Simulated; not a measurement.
# HfH2 (quintet): B3LYP, BHLYP, wB97M-V over a scan of the scale of all distances, def2-SVP

How well do these functionals follow the top wave-function level for HfH2 (quintet) over a scan of the scale of all distances?

Method: def2-SVP, all electrons in the functionals; program: unnamed code, Gaussian basis.

To be run: B3LYP, BHLYP, wB97M-V, at 0.873; 1.000; 1.108; 1.291; 1.523; 1.740; 1.994; 2.362.

11 further runs of the same task are left out: 2 for a known fault of the program, 9 that didn't finish.

**1. The geometry**

The geometry derives from a PBE0/def2-TZVP stationary point (not a proven minimum). All distances are scaled together. No spin-orbit coupling is included. Elements past krypton take def2 core potentials.

3 atoms, charge 0, spin multiplicity 5.

Atoms are counted from 1 here; the program's logs count them from 0.

Bond lengths: Hf1–H2 1.961 Å, Hf1–H3 1.961 Å. Angles: H2–Hf1–H3 180.0°.

Geometry (Å):

```xyz
3
H2Hf
Hf    0.00000    0.00000    0.00000
H     0.00000    0.00000   -1.96110
H     0.00000    0.00000    1.96110
```

No dispersion term is added; wB97M-V holds VV10 nonlocal correlation. B3LYP takes the VWN-RPA correlation.

The geometry shown and the zero of energy belong to the point 1.000. The yardstick, FCI, and other wave-function levels (R restricted, U unrestricted, valence and pair active spaces) come from earlier runs.

**2. B3LYP, 0.873**

File in.yaml:

```yaml
crystal:
  periodic: [false, false, false]
  atoms:
    - {symbol: Hf, position_ang: [0.000000, 0.000000, 0.000000]}
    - {symbol: H, position_ang: [0.000000, 0.000000, -1.712040]}
    - {symbol: H, position_ang: [0.000000, 0.000000, 1.712040]}
basis:
  gaussian: {orbitals: def2-SVP}
magnetization: {spin_polarized: true, initial_magnetization: 4}
hamiltonian: {xc: {name: B3LYP}}
```

Command:

```sh
$ dft run in.yaml --threads 1 --pin off --events-out ev --progress --plain --max-ram 2393MiB
```

What it wrote, cut to the lines that bear on the results:

```text
Functional definition: B3LYP
  name "B3LYP"
  cite "Stephens, Devlin, Chabalowski & Frisch, J. Phys. Chem. 98, 11623 (1994) doi:10.1021/j100096a001"
  cite "Becke, Phys. Rev. A 38, 3098 (1988) doi:10.1103/PhysRevA.38.3098"
  cite "Lee, Yang & Parr, Phys. Rev. B 37, 785 (1988) doi:10.1103/PhysRevB.37.785"
  cite "Vosko, Wilk & Nusair, Can. J. Phys. 58, 1200 (1980) doi:10.1139/p80-159"
[...]
455 factors; their error is unknown
[...]
mean field -1331.85790525 eV, -48.9448752521 hartree, gradient 1.1e-5 eV, S^2 6.004701; 11 other end points of the search recorded, 0 dependent functions left out
reference -1331.85811159 eV, -48.9448828352 hartree; 9, 5 occupied and 33, 37 virtual orbitals, 455 factors
Total energy: -1331.85811159 eV, -48.9448828352 hartree
```

It took 8.5 s on 1 thread of Arm Neoverse V2, shared host.

From the report: ⟨S²⟩ of the determinant 6.005 (pure quintet: 6.00).

**3. B3LYP, 1.000**

File in.yaml:

```yaml
crystal:
  periodic: [false, false, false]
  atoms:
    - {symbol: Hf, position_ang: [0.000000, 0.000000, 0.000000]}
    - {symbol: H, position_ang: [0.000000, 0.000000, -1.961100]}
    - {symbol: H, position_ang: [0.000000, 0.000000, 1.961100]}
basis:
  gaussian: {orbitals: def2-SVP}
magnetization: {spin_polarized: true, initial_magnetization: 4}
hamiltonian: {xc: {name: B3LYP}}
```

The command is unchanged.

What it wrote, cut to the lines that bear on the results:

```text
Functional definition: B3LYP
  name "B3LYP"
  cite "Stephens, Devlin, Chabalowski & Frisch, J. Phys. Chem. 98, 11623 (1994) doi:10.1021/j100096a001"
  cite "Becke, Phys. Rev. A 38, 3098 (1988) doi:10.1103/PhysRevA.38.3098"
  cite "Lee, Yang & Parr, Phys. Rev. B 37, 785 (1988) doi:10.1103/PhysRevB.37.785"
  cite "Vosko, Wilk & Nusair, Can. J. Phys. 58, 1200 (1980) doi:10.1139/p80-159"
[...]
455 factors; their error is unknown
[...]
mean field -1332.46664454 eV, -48.9672460084 hartree, gradient 9.4e-6 eV, S^2 6.008284; 11 other end points of the search recorded, 0 dependent functions left out
reference -1332.46686163 eV, -48.9672539864 hartree; 9, 5 occupied and 33, 37 virtual orbitals, 455 factors
Total energy: -1332.46686163 eV, -48.9672539864 hartree
```

Wall time 8.5 s (1 thread of Arm Neoverse V2, shared host).

From the report: ⟨S²⟩ of the determinant 6.008 (pure quintet: 6.00).

**4. B3LYP, 1.108**

File in.yaml:

```yaml
crystal:
  periodic: [false, false, false]
  atoms:
    - {symbol: Hf, position_ang: [0.000000, 0.000000, 0.000000]}
    - {symbol: H, position_ang: [0.000000, 0.000000, -2.172899]}
    - {symbol: H, position_ang: [0.000000, 0.000000, 2.172899]}
basis:
  gaussian: {orbitals: def2-SVP}
magnetization: {spin_polarized: true, initial_magnetization: 4}
hamiltonian: {xc: {name: B3LYP}}
```

Launched as before.

What it wrote, cut to the lines that bear on the results:

```text
Functional definition: B3LYP
  name "B3LYP"
  cite "Stephens, Devlin, Chabalowski & Frisch, J. Phys. Chem. 98, 11623 (1994) doi:10.1021/j100096a001"
  cite "Becke, Phys. Rev. A 38, 3098 (1988) doi:10.1103/PhysRevA.38.3098"
  cite "Lee, Yang & Parr, Phys. Rev. B 37, 785 (1988) doi:10.1103/PhysRevB.37.785"
  cite "Vosko, Wilk & Nusair, Can. J. Phys. 58, 1200 (1980) doi:10.1139/p80-159"
[...]
455 factors; their error is unknown
[...]
mean field -1332.31980073 eV, -48.9618495981 hartree, gradient 8.5e-6 eV, S^2 6.013431; 11 other end points of the search recorded, 0 dependent functions left out
reference -1332.32002276 eV, -48.9618577576 hartree; 9, 5 occupied and 33, 37 virtual orbitals, 455 factors
Total energy: -1332.32002276 eV, -48.9618577576 hartree
```

Wall time 8 s (1 thread of Arm Neoverse V2, shared host).

From the report: ⟨S²⟩ of the determinant 6.013 (pure quintet: 6.00).

From 1.000: +14.2 kJ/mol.

**5. B3LYP, 1.291**

File in.yaml:

```yaml
crystal:
  periodic: [false, false, false]
  atoms:
    - {symbol: Hf, position_ang: [0.000000, 0.000000, 0.000000]}
    - {symbol: H, position_ang: [0.000000, 0.000000, -2.531780]}
    - {symbol: H, position_ang: [0.000000, 0.000000, 2.531780]}
basis:
  gaussian: {orbitals: def2-SVP}
magnetization: {spin_polarized: true, initial_magnetization: 4}
hamiltonian: {xc: {name: B3LYP}}
```

Launched as before.

What it wrote, cut to the lines that bear on the results:

```text
Functional definition: B3LYP
  name "B3LYP"
  cite "Stephens, Devlin, Chabalowski & Frisch, J. Phys. Chem. 98, 11623 (1994) doi:10.1021/j100096a001"
  cite "Becke, Phys. Rev. A 38, 3098 (1988) doi:10.1103/PhysRevA.38.3098"
  cite "Lee, Yang & Parr, Phys. Rev. B 37, 785 (1988) doi:10.1103/PhysRevB.37.785"
  cite "Vosko, Wilk & Nusair, Can. J. Phys. 58, 1200 (1980) doi:10.1139/p80-159"
[...]
455 factors; their error is unknown
[...]
mean field -1331.63799969 eV, -48.9367938718 hartree, gradient 4.6e-6 eV, S^2 6.030805; 11 other end points of the search recorded, 0 dependent functions left out
reference -1331.63822463 eV, -48.9368021382 hartree; 9, 5 occupied and 33, 37 virtual orbitals, 455 factors
Total energy: -1331.63822463 eV, -48.9368021382 hartree
```

Run time: 8.5 s. Hardware: 1 thread of Arm Neoverse V2, shared host.

From the report: ⟨S²⟩ of the determinant 6.031 (pure quintet: 6.00).

From 1.000: +80.0 kJ/mol.

**6. B3LYP, 1.523**

File in.yaml:

```yaml
crystal:
  periodic: [false, false, false]
  atoms:
    - {symbol: Hf, position_ang: [0.000000, 0.000000, 0.000000]}
    - {symbol: H, position_ang: [0.000000, 0.000000, -2.986755]}
    - {symbol: H, position_ang: [0.000000, 0.000000, 2.986755]}
basis:
  gaussian: {orbitals: def2-SVP}
magnetization: {spin_polarized: true, initial_magnetization: 4}
hamiltonian: {xc: {name: B3LYP}}
```

The command is unchanged.

What it wrote, cut to the lines that bear on the results:

```text
Functional definition: B3LYP
  name "B3LYP"
  cite "Stephens, Devlin, Chabalowski & Frisch, J. Phys. Chem. 98, 11623 (1994) doi:10.1021/j100096a001"
  cite "Becke, Phys. Rev. A 38, 3098 (1988) doi:10.1103/PhysRevA.38.3098"
  cite "Lee, Yang & Parr, Phys. Rev. B 37, 785 (1988) doi:10.1103/PhysRevB.37.785"
  cite "Vosko, Wilk & Nusair, Can. J. Phys. 58, 1200 (1980) doi:10.1139/p80-159"
[...]
455 factors; their error is unknown
[...]
mean field -1330.83139163 eV, -48.9071515724 hartree, gradient 5.9e-6 eV, S^2 6.062192; 12 other end points of the search recorded, 0 dependent functions left out
reference -1330.83162005 eV, -48.9071599667 hartree; 9, 5 occupied and 33, 37 virtual orbitals, 455 factors
Total energy: -1330.83162005 eV, -48.9071599667 hartree
```

It took 8 s on 1 thread of Arm Neoverse V2, shared host.

From the report: ⟨S²⟩ of the determinant 6.062 (pure quintet: 6.00).

From 1.000: +157.8 kJ/mol.

**7. B3LYP, 1.740**

File in.yaml:

```yaml
crystal:
  periodic: [false, false, false]
  atoms:
    - {symbol: Hf, position_ang: [0.000000, 0.000000, 0.000000]}
    - {symbol: H, position_ang: [0.000000, 0.000000, -3.412314]}
    - {symbol: H, position_ang: [0.000000, 0.000000, 3.412314]}
basis:
  gaussian: {orbitals: def2-SVP}
magnetization: {spin_polarized: true, initial_magnetization: 4}
hamiltonian: {xc: {name: B3LYP}}
```

Same command.

What it wrote, cut to the lines that bear on the results:

```text
Functional definition: B3LYP
  name "B3LYP"
  cite "Stephens, Devlin, Chabalowski & Frisch, J. Phys. Chem. 98, 11623 (1994) doi:10.1021/j100096a001"
  cite "Becke, Phys. Rev. A 38, 3098 (1988) doi:10.1103/PhysRevA.38.3098"
  cite "Lee, Yang & Parr, Phys. Rev. B 37, 785 (1988) doi:10.1103/PhysRevB.37.785"
  cite "Vosko, Wilk & Nusair, Can. J. Phys. 58, 1200 (1980) doi:10.1139/p80-159"
[...]
455 factors; their error is unknown
[...]
mean field -1330.39546845 eV, -48.8911316912 hartree, gradient 9.5e-6 eV, S^2 6.052563; 8 other end points of the search recorded, 0 dependent functions left out
reference -1330.39570971 eV, -48.8911405572 hartree; 9, 5 occupied and 33, 37 virtual orbitals, 455 factors
Total energy: -1330.39570971 eV, -48.8911405572 hartree
```

It took 6 s on 1 thread of Arm Neoverse V2, shared host.

From the report: ⟨S²⟩ of the determinant 6.053 (pure quintet: 6.00).

From 1.000: +199.8 kJ/mol.

**8. B3LYP, 1.994**

File in.yaml:

```yaml
crystal:
  periodic: [false, false, false]
  atoms:
    - {symbol: Hf, position_ang: [0.000000, 0.000000, 0.000000]}
    - {symbol: H, position_ang: [0.000000, 0.000000, -3.910433]}
    - {symbol: H, position_ang: [0.000000, 0.000000, 3.910433]}
basis:
  gaussian: {orbitals: def2-SVP}
magnetization: {spin_polarized: true, initial_magnetization: 4}
hamiltonian: {xc: {name: B3LYP}}
```

Launched as before.

What it wrote, cut to the lines that bear on the results:

```text
Functional definition: B3LYP
  name "B3LYP"
  cite "Stephens, Devlin, Chabalowski & Frisch, J. Phys. Chem. 98, 11623 (1994) doi:10.1021/j100096a001"
  cite "Becke, Phys. Rev. A 38, 3098 (1988) doi:10.1103/PhysRevA.38.3098"
  cite "Lee, Yang & Parr, Phys. Rev. B 37, 785 (1988) doi:10.1103/PhysRevB.37.785"
  cite "Vosko, Wilk & Nusair, Can. J. Phys. 58, 1200 (1980) doi:10.1139/p80-159"
[...]
455 factors; their error is unknown
[...]
mean field -1330.17172103 eV, -48.8829091250 hartree, gradient 5.6e-6 eV, S^2 6.019759; 8 other end points of the search recorded, 0 dependent functions left out
reference -1330.17198520 eV, -48.8829188331 hartree; 9, 5 occupied and 33, 37 virtual orbitals, 455 factors
Total energy: -1330.17198520 eV, -48.8829188331 hartree
```

It took 6 s on 1 thread of Arm Neoverse V2, shared host.

From the report: ⟨S²⟩ of the determinant 6.020 (pure quintet: 6.00).

From 1.000: +221.4 kJ/mol.

**9. B3LYP, 2.362**

File in.yaml:

```yaml
crystal:
  periodic: [false, false, false]
  atoms:
    - {symbol: Hf, position_ang: [0.000000, 0.000000, 0.000000]}
    - {symbol: H, position_ang: [0.000000, 0.000000, -4.632118]}
    - {symbol: H, position_ang: [0.000000, 0.000000, 4.632118]}
basis:
  gaussian: {orbitals: def2-SVP}
magnetization: {spin_polarized: true, initial_magnetization: 4}
hamiltonian: {xc: {name: B3LYP}}
```

Launched as before.

What it wrote, cut to the lines that bear on the results:

```text
Functional definition: B3LYP
  name "B3LYP"
  cite "Stephens, Devlin, Chabalowski & Frisch, J. Phys. Chem. 98, 11623 (1994) doi:10.1021/j100096a001"
  cite "Becke, Phys. Rev. A 38, 3098 (1988) doi:10.1103/PhysRevA.38.3098"
  cite "Lee, Yang & Parr, Phys. Rev. B 37, 785 (1988) doi:10.1103/PhysRevB.37.785"
  cite "Vosko, Wilk & Nusair, Can. J. Phys. 58, 1200 (1980) doi:10.1139/p80-159"
[...]
455 factors; their error is unknown
[...]
mean field -1330.08564047 eV, -48.8797457230 hartree, gradient 4.1e-6 eV, S^2 6.004878; 7 other end points of the search recorded, 0 dependent functions left out
reference -1330.08591666 eV, -48.8797558726 hartree; 9, 5 occupied and 33, 37 virtual orbitals, 455 factors
Total energy: -1330.08591666 eV, -48.8797558726 hartree
```

Wall time 13 s (1 thread of Arm Neoverse V2, shared host).

From the report: ⟨S²⟩ of the determinant 6.005 (pure quintet: 6.00).

From 1.000: +229.7 kJ/mol.

**10. BHLYP, 0.873**

File in.yaml:

```yaml
crystal:
  periodic: [false, false, false]
  atoms:
    - {symbol: Hf, position_ang: [0.000000, 0.000000, 0.000000]}
    - {symbol: H, position_ang: [0.000000, 0.000000, -1.712040]}
    - {symbol: H, position_ang: [0.000000, 0.000000, 1.712040]}
basis:
  gaussian: {orbitals: def2-SVP}
magnetization: {spin_polarized: true, initial_magnetization: 4}
hamiltonian: {xc: {name: BHLYP}}
```

Same command.

What it wrote, cut to the lines that bear on the results:

```text
Functional definition: BHLYP
  name "BHLYP"
  cite "Becke, J. Chem. Phys. 98, 1372 (1993) doi:10.1063/1.464304"
  cite "Becke, Phys. Rev. A 38, 3098 (1988) doi:10.1103/PhysRevA.38.3098"
  cite "Lee, Yang & Parr, Phys. Rev. B 37, 785 (1988) doi:10.1103/PhysRevB.37.785"
[...]
430 factors; integrals over basis functions are off by at most 8.5e-4 eV
[...]
mean field -1328.21824754 eV, -48.8111202983 hartree, gradient 3.6e-6 eV, S^2 6.010686; 6 other end points of the search recorded, 0 dependent functions left out
reference -1328.21838484 eV, -48.8111253443 hartree; 9, 5 occupied and 33, 37 virtual orbitals, 430 factors
Total energy: -1328.21838484 eV, -48.8111253443 hartree
```

It took 3.6 s on 1 thread of Arm Neoverse V2, shared host.

From the report: ⟨S²⟩ of the determinant 6.011 (pure quintet: 6.00).

**11. BHLYP, 1.000**

File in.yaml:

```yaml
crystal:
  periodic: [false, false, false]
  atoms:
    - {symbol: Hf, position_ang: [0.000000, 0.000000, 0.000000]}
    - {symbol: H, position_ang: [0.000000, 0.000000, -1.961100]}
    - {symbol: H, position_ang: [0.000000, 0.000000, 1.961100]}
basis:
  gaussian: {orbitals: def2-SVP}
magnetization: {spin_polarized: true, initial_magnetization: 4}
hamiltonian: {xc: {name: BHLYP}}
```

Same command.

What it wrote, cut to the lines that bear on the results:

```text
Functional definition: BHLYP
  name "BHLYP"
  cite "Becke, J. Chem. Phys. 98, 1372 (1993) doi:10.1063/1.464304"
  cite "Becke, Phys. Rev. A 38, 3098 (1988) doi:10.1103/PhysRevA.38.3098"
  cite "Lee, Yang & Parr, Phys. Rev. B 37, 785 (1988) doi:10.1103/PhysRevB.37.785"
[...]
430 factors; integrals over basis functions are off by at most 1.1e-3 eV
[...]
mean field -1328.81925873 eV, -48.8332070523 hartree, gradient 1.2e-5 eV, S^2 6.018803; 6 other end points of the search recorded, 0 dependent functions left out
reference -1328.81940329 eV, -48.8332123647 hartree; 9, 5 occupied and 33, 37 virtual orbitals, 430 factors
Total energy: -1328.81940329 eV, -48.8332123647 hartree
```

It took 3.9 s on 1 thread of Arm Neoverse V2, shared host.

From the report: ⟨S²⟩ of the determinant 6.019 (pure quintet: 6.00).

**12. BHLYP, 1.108**

File in.yaml:

```yaml
crystal:
  periodic: [false, false, false]
  atoms:
    - {symbol: Hf, position_ang: [0.000000, 0.000000, 0.000000]}
    - {symbol: H, position_ang: [0.000000, 0.000000, -2.172899]}
    - {symbol: H, position_ang: [0.000000, 0.000000, 2.172899]}
basis:
  gaussian: {orbitals: def2-SVP}
magnetization: {spin_polarized: true, initial_magnetization: 4}
hamiltonian: {xc: {name: BHLYP}}
```

Same command.

What it wrote, cut to the lines that bear on the results:

```text
Functional definition: BHLYP
  name "BHLYP"
  cite "Becke, J. Chem. Phys. 98, 1372 (1993) doi:10.1063/1.464304"
  cite "Becke, Phys. Rev. A 38, 3098 (1988) doi:10.1103/PhysRevA.38.3098"
  cite "Lee, Yang & Parr, Phys. Rev. B 37, 785 (1988) doi:10.1103/PhysRevB.37.785"
[...]
430 factors; integrals over basis functions are off by at most 1.5e-3 eV
[...]
mean field -1328.67408763 eV, -48.8278721126 hartree, gradient 6.3e-6 eV, S^2 6.029973; 8 other end points of the search recorded, 0 dependent functions left out
reference -1328.67423515 eV, -48.8278775341 hartree; 9, 5 occupied and 33, 37 virtual orbitals, 430 factors
Total energy: -1328.67423515 eV, -48.8278775341 hartree
```

It took 4.4 s on 1 thread of Arm Neoverse V2, shared host.

From the report: ⟨S²⟩ of the determinant 6.030 (pure quintet: 6.00).

From 1.000: +14.0 kJ/mol.

(Part 1 of 3 ends here.)
